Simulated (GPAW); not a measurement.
# Li in GPAW: relaxation of the atoms with r2SCAN+D3(BJ)

Aim: the relaxation of the atoms of Li with r2SCAN+D3(BJ).

All numbers are computed with GPAW 26.7.0; they aren't measurements. Logs are shortened: lines on timing, memory, paths and dates and some standing lists are left out, and cuts for length are marked. The log counts tension as positive stress, the text compression.

## Step 1: The cell of the first run

The cell holds a slab with vacuum, 5 atoms: a = 3.111 Å, b = 3.111 Å, c = 25.186 Å, α = 90.00°, β = 90.00°, γ = 120.00°.

## Step 2: Relaxation of the atoms, r2SCAN+D3(BJ) (the (0 0 1) slab of Li, cut from the database cell, not relaxed)

run.py

```python
import numpy as np
from ase import Atoms
from ase.calculators.mixing import SumCalculator
from ase.constraints import FixAtoms
from ase.io import write
from ase.optimize import FIRE
from dftd3.ase import DFTD3
from gpaw import GPAW, PW

atoms = Atoms(['Li', 'Li', 'Li', 'Li', 'Li'],
              cell=[[3.1110021516, 0, 0.0],
                    [-1.5555010758, 2.6942068945, 0.0],
                    [0.0, 0.0, 25.186]],
              scaled_positions=[[0.3333333333, 0.6666666666, 0.2977844834],
                                [0.6666666667, 0.3333333334, 0.3988922417],
                                [0.3333333333, 0.6666666666, 0.5],
                                [0.6666666667, 0.3333333334, 0.6011077583],
                                [0.3333333333, 0.6666666666, 0.7022155166]],
              pbc=True)
atoms.pbc = (True, True, False)
atoms.set_constraint(FixAtoms([0, 1]))

calc = GPAW(mode=PW(600),
            xc='MGGA_X_R2SCAN+MGGA_C_R2SCAN',
            kpts={'size': (10, 10, 1), 'gamma': True},
            occupations={'name': 'methfessel-paxton', 'width': 0.025, 'order': 1},
            nbands=13,
            convergence={'density': 1e-05, 'energy': 1e-05},
            maxiter=80,
            poissonsolver={'dipolelayer': 'xy'},
            symmetry={'extra_ids': [1, 1, 0, 0, 0], 'tolerance': 0.001},
            txt='gpaw.txt')
atoms.calc = SumCalculator([calc, DFTD3(method='r2scan', damping='d3bj')])
opt = FIRE(atoms, trajectory='relax.traj', logfile='-')
done = opt.run(fmax=0.02, steps=60)
calc.write('gs.gpw')
write('result.traj', atoms)
print('Converged:', done)
print('Cell:', atoms.cell.cellpar().round(4))
print('Volume:', round(atoms.get_volume(), 4))
print(atoms.get_scaled_positions().round(5))

v = calc.get_electrostatic_potential().mean(axis=(0, 1))
z = np.arange(len(v)) * atoms.cell[2, 2] / len(v)
ef = calc.get_fermi_level()
np.savetxt('planar.dat', np.c_[z, v], fmt='%.4f')
below, above = np.interp([1.5, atoms.cell[2, 2] - 1.5], z, v) - ef
print(f'Work functions: bottom {below:.4f} eV, top {above:.4f} eV')
print('Dipole moment:', *calc.get_dipole_moment().round(5), 'e A')
```

Potentials or basis: GPAW PAW data sets (gpaw-data 1.2.1), pw.

Launch:

```console
$ OMP_NUM_THREADS=1 python run.py
```

gpaw.txt:

```text
__  _  _
 | _ |_)|_||  |
 |__||  | ||/\| - 26.7.0

Input parameters:
  mode=PW(ecut=600.0),
  convergence={'density': 1e-05, 'energy': 1e-05},
  kpts=MonkhorstPack(size=(10, 10, 1), gamma=True),
  maxiter=80,
  nbands=13,
  occupations=Occupations(name='methfessel-paxton', width=0.025, order=1),
  poissonsolver=PoissonSolver(dipolelayer='xy'),
  symmetry=Symmetry(extra_ids=array([1, 1, 0, 0, 0]), tolerance=0.001),
  xc=XC(name='MGGA_X_R2SCAN+MGGA_C_R2SCAN')

Diagonalizing LCAO Hamiltonian
Converting LCAO to pw mode

        Li

           Li

        Li

           Li

        Li
[... 10 lines left out ...]
Unit cell  # Å
| periodic |         x |        y |         z |   lengths |     angles |
|----------|-----------|----------|-----------|-----------|------------|
|      yes |  3.111002 | 0.000000 |  0.000000 |  3.111002 |  90.000000 |
|      yes | -1.555501 | 2.694207 |  0.000000 |  3.111002 |  90.000000 |
|       no |  0.000000 | 0.000000 | 25.186000 | 25.186000 | 120.000000 |

Number of symmetries: 6
Symmetry operations  # r_c * U_cc + t_c -> r_c
|   | kind |            matrix            |
|---|------|------------------------------|
| 0 |  σ   |  1, 1, 0,  0,-1, 0,  0, 0, 1 |
| 1 |  E   |  1, 0, 0,  0, 1, 0,  0, 0, 1 |
| 2 |  C3  |  0, 1, 0, -1,-1, 0,  0, 0, 1 |
| 3 |  σ   |  0,-1, 0, -1, 0, 0,  0, 0, 1 |
| 4 |  σ   | -1, 0, 0,  1, 1, 0,  0, 0, 1 |
| 5 |  C3  | -1,-1, 0,  1, 0, 0,  0, 0, 1 |

BZ-sampling:
  Number of BZ points: 100
  Number of IBZ points: 14

  Monkhorst-Pack size: [10, 10, 1]
  Monkhorst-Pack shift: [0.05, 0.05, 0.0]

K-points  # in reciprocal-cell coordinates
|     |                                coordinates |     weight |
|-----|--------------------------------------------|------------|
|   0 | (  0.00000000,   0.00000000,   0.00000000) | 0.01000000 |
|   1 | (  0.10000000,   0.00000000,   0.00000000) | 0.06000000 |
|   2 | (  0.20000000,  -0.10000000,   0.00000000) | 0.06000000 |
|   3 | (  0.20000000,   0.00000000,   0.00000000) | 0.06000000 |
|   4 | (  0.30000000,  -0.10000000,   0.00000000) | 0.12000000 |
|   5 | (  0.30000000,   0.00000000,   0.00000000) | 0.06000000 |
|   6 | (  0.40000000,  -0.20000000,   0.00000000) | 0.06000000 |
|   7 | (  0.40000000,  -0.10000000,   0.00000000) | 0.12000000 |
|   8 | (  0.40000000,   0.00000000,   0.00000000) | 0.06000000 |
|   9 | (  0.40000000,   0.30000000,   0.00000000) | 0.06000000 |
| ... |                                            |            |
|  13 | (  0.50000000,   0.50000000,   0.00000000) | 0.03000000 |

Plane wave coefficients: 7085
Cutoff: 600.0 eV

Spin-components: 1 (collinear spins)
Bands:           13
Projectors:      15
Spin-degeneracy: 2
Datatype:        complex128

Parallelization:
  kpt:    1
  domain: 1
  band:   1

Density:
  Valence electrons: 5.0
  Components: 1
  Grid points: [ 18  18 144]
  Charge: 0.0  # |e|

Potential:
  Grid points: [ 18  18 144]

species:
  Li:
    name:    Lithium
    Z:       3.0
    valence: 1
    core:    2
    charge:  0.0  # [|e|]
    compensation charges:
      type: gauss
      rc: 0.33  # [Å]
      lmax: 2
    cutoffs:
      filter: 1.91  # [Å]
      core: 2.55  # [Å]
    projectors
    | kind |    occ | energy [eV] | rcut [Å] |
    |------|--------|-------------|----------|
    |   2s |  1.000 |      -2.874 |    1.058 |
    |   2p |  0.000 |      -1.090 |    1.058 |
    |    s |        |      24.337 |    1.058 |

    Using partial waves for Li as LCAO basis

Reference energy: -1013.939101  # eV

eigensolver:
  PPCG
  Converge bands: occupied
  niter=2

density mixing:
  MSR1-Mixer
  Pratt-step length: 0.05
  Maximum mixing coefficient: 0.75
  Old densities: 10
  SVD Regularization: 0.005
  Good broyden scale: 1.0
  Trust region scale: 1.0
  Backstep threshold: 4.0
  History deletion threshold: 6.0
  Fourier metric: weight=20.0, sigma=0.015

occupation numbers:
  Methfessel-Paxton:
    width: 0.0250  # eV
    order: 1

<gpaw.new.pw.poisson.DipoleLayerPWPoissonSolver object>
xc functional:
  name: MGGA_X_R2SCAN+MGGA_C_R2SCAN with 2 nearest neighbor stencil

convergence criteria:
- Maximum integral of absolute [dens]ity change: 1e-05 electrons / valence electron
- Maximum [total energy] change in last 3 cyles: 1e-05 eV / valence electron
- Maximum integral of absolute [eigenst]ate change: 4e-08 eV^2 / valence electron
maximum number of iterations: 80

SCF iterations
|iter     | |      energy | eigst |  dens |
|---------|-|-------------|-------|-------|
|iter:   1| |  -11.479232 | -0.01 |       |
|iter:   2| |  -11.198079 | -1.25 | -0.64 |
|iter:   3| |  -11.142949 | -2.70 | -0.84 |
|iter:   4| |  -11.138316 | -3.10 | -1.02 |
|iter:   5| |  -11.137809 | -3.42 | -1.21 |
|iter:   6| |  -11.142819 | -3.32 | -1.47 |
|iter:   7| |  -11.143390 | -4.36 | -2.12 |
|iter:   8| |  -11.143444 | -5.31 | -2.64 |
|iter:   9| |  -11.143653 | -6.30 | -3.31 |
|iter:  10| |  -11.143442 | -5.89 | -2.21 |
|iter:  11| |  -11.143839 | -5.89 | -3.62 |
|iter:  12| |  -11.143435 | -5.62 | -2.08 |
[... 45 lines left out ...]
No gap
No difference between direct/indirect transitions
vacuum-level: 1.925  # V
Workfunctions: 3.358, 3.358 eV (top, bottom)

Forces  # eV/Ang
|        x |       y |        z |
|----------|---------|----------|
|  0.00000 | 0.00000 |  0.10554 |  # Li   0
|  0.00000 | 0.00000 | -0.05991 |  # Li   1
|  0.00000 | 0.00000 |  0.00000 |  # Li   2
|  0.00000 | 0.00000 |  0.05991 |  # Li   3
| -0.00000 | 0.00000 | -0.10554 |  # Li   4

        Li

           Li

        Li
[... 82 lines left out ...]
No gap
No difference between direct/indirect transitions
vacuum-level: 1.925  # V
Workfunctions: 3.358, 3.359 eV (top, bottom)

Forces  # eV/Ang
|        x |       y |        z |
|----------|---------|----------|
|  0.00000 | 0.00000 |  0.10537 |  # Li   0
|  0.00000 | 0.00000 | -0.05982 |  # Li   1
|  0.00000 | 0.00000 |  0.00033 |  # Li   2
|  0.00000 | 0.00000 |  0.05855 |  # Li   3
| -0.00000 | 0.00000 | -0.10443 |  # Li   4

        Li

           Li

        Li
[... 287 lines left out ...]
No gap
No difference between direct/indirect transitions
vacuum-level: 1.925  # V
Workfunctions: 3.358, 3.368 eV (top, bottom)

Forces  # eV/Ang
|        x |       y |        z |
|----------|---------|----------|
| -0.00000 | 0.00000 |  0.10389 |  # Li   0
|  0.00000 | 0.00000 | -0.05905 |  # Li   1
|  0.00000 | 0.00000 |  0.00322 |  # Li   2
|  0.00000 | 0.00000 |  0.04661 |  # Li   3
| -0.00000 | 0.00000 | -0.09461 |  # Li   4

        Li

           Li

        Li
[... 1225 lines left out ...]
No gap
No difference between direct/indirect transitions
vacuum-level: 1.933  # V
Workfunctions: 3.372, 3.494 eV (top, bottom)

Forces  # eV/Ang
|       x |       y |        z |
|---------|---------|----------|
| 0.00000 | 0.00000 |  0.08213 |  # Li   0
| 0.00000 | 0.00000 | -0.04099 |  # Li   1
| 0.00000 | 0.00000 | -0.03062 |  # Li   2
| 0.00000 | 0.00000 | -0.03859 |  # Li   3
| 0.00000 | 0.00000 |  0.02804 |  # Li   4

        Li

           Li

        Li
[... 294 lines left out ...]
No gap
No difference between direct/indirect transitions
vacuum-level: 1.940  # V
Workfunctions: 3.394, 3.500 eV (top, bottom)

Forces  # eV/Ang
|        x |       y |        z |
|----------|---------|----------|
|  0.00000 | 0.00000 |  0.07993 |  # Li   0
| -0.00000 | 0.00000 | -0.05939 |  # Li   1
|  0.00000 | 0.00000 | -0.05425 |  # Li   2
| -0.00000 | 0.00000 |  0.02243 |  # Li   3
|  0.00000 | 0.00000 |  0.01140 |  # Li   4

        Li

           Li

        Li
[... 195 lines left out ...]
Forces  # eV/Ang
|       x |        y |        z |
|---------|----------|----------|
| 0.00000 | -0.00000 |  0.07771 |  # Li   0
| 0.00000 |  0.00000 | -0.10442 |  # Li   1
| 0.00000 |  0.00000 | -0.00034 |  # Li   2
| 0.00000 |  0.00000 |  0.01628 |  # Li   3
| 0.00000 |  0.00000 |  0.01070 |  # Li   4

# Writing to gs.gpw (mode='')
```

Run time: 33 min. Hardware: 1 thread of AMD EPYC 7R43 (Zen 3), shared host; peak memory 0.25 GiB.

What came out:

| Property | Result |
| --- | --- |
| Free energy | -11.4555 eV |
| Energy gained by relaxing | 3.1 meV/atom |
| Ionic steps | 22 |
| Band gap on the k mesh | none (metal or under the smearing width) |
| Dispersion energy per atom | -0.061 eV |
| Dipole across the slab | 0.00 e·Å |
| Work function of the upper face | 3.42 eV |
| Work function of the lower face | 3.51 eV |

The path:
| step | energy change (eV) | largest force (eV/Å) |
| --- | --- | --- |
| 1 | 0.0000 | 0.1225 |
| 2 | -0.0002 | 0.1224 |
| 3 | -0.0005 | 0.1220 |
| 4 | -0.0010 | 0.1215 |
| 5 | -0.0016 | 0.1209 |
| 6 | -0.0023 | 0.1200 |
| 7 | -0.0031 | 0.1190 |
| 8 | -0.0040 | 0.1178 |
| 9 | -0.0049 | 0.1164 |
| 10 | -0.0058 | 0.1147 |
| 11 | -0.0068 | 0.1128 |
| 12 | -0.0076 | 0.1104 |
| 13 | -0.0084 | 0.1079 |
| 14 | -0.0091 | 0.1053 |
| 15 | -0.0098 | 0.1029 |
| 16 | -0.0105 | 0.1008 |
| 17 | -0.0113 | 0.0991 |
| 18 | -0.0122 | 0.0981 |
| 19 | -0.0130 | 0.0975 |
| 20 | -0.0139 | 0.0971 |
| 21 | -0.0149 | 0.0966 |
| 22 | -0.0155 | 0.0952 |

Final structure:
```
Li
1.0
     3.11100    0.00000    0.00000
    -1.55550    2.69421    0.00000
     0.00000    0.00000   25.18600
Li
5
Cartesian
  0.0000 1.7961 7.5000
  1.5555 0.8981 10.0465
  0.0000 1.7961 12.5171
  1.5555 0.8981 14.9807
  0.0000 1.7961 17.3860
```

Caveat: the cutoff is short for stress and forces, so pressures can be off by a GPa or more; the real-space grid changes only in steps as the cell moves; this smearing can pin the Fermi level at a band edge; the PAW data sets were made with another functional, which shifts forces and pressure a little.
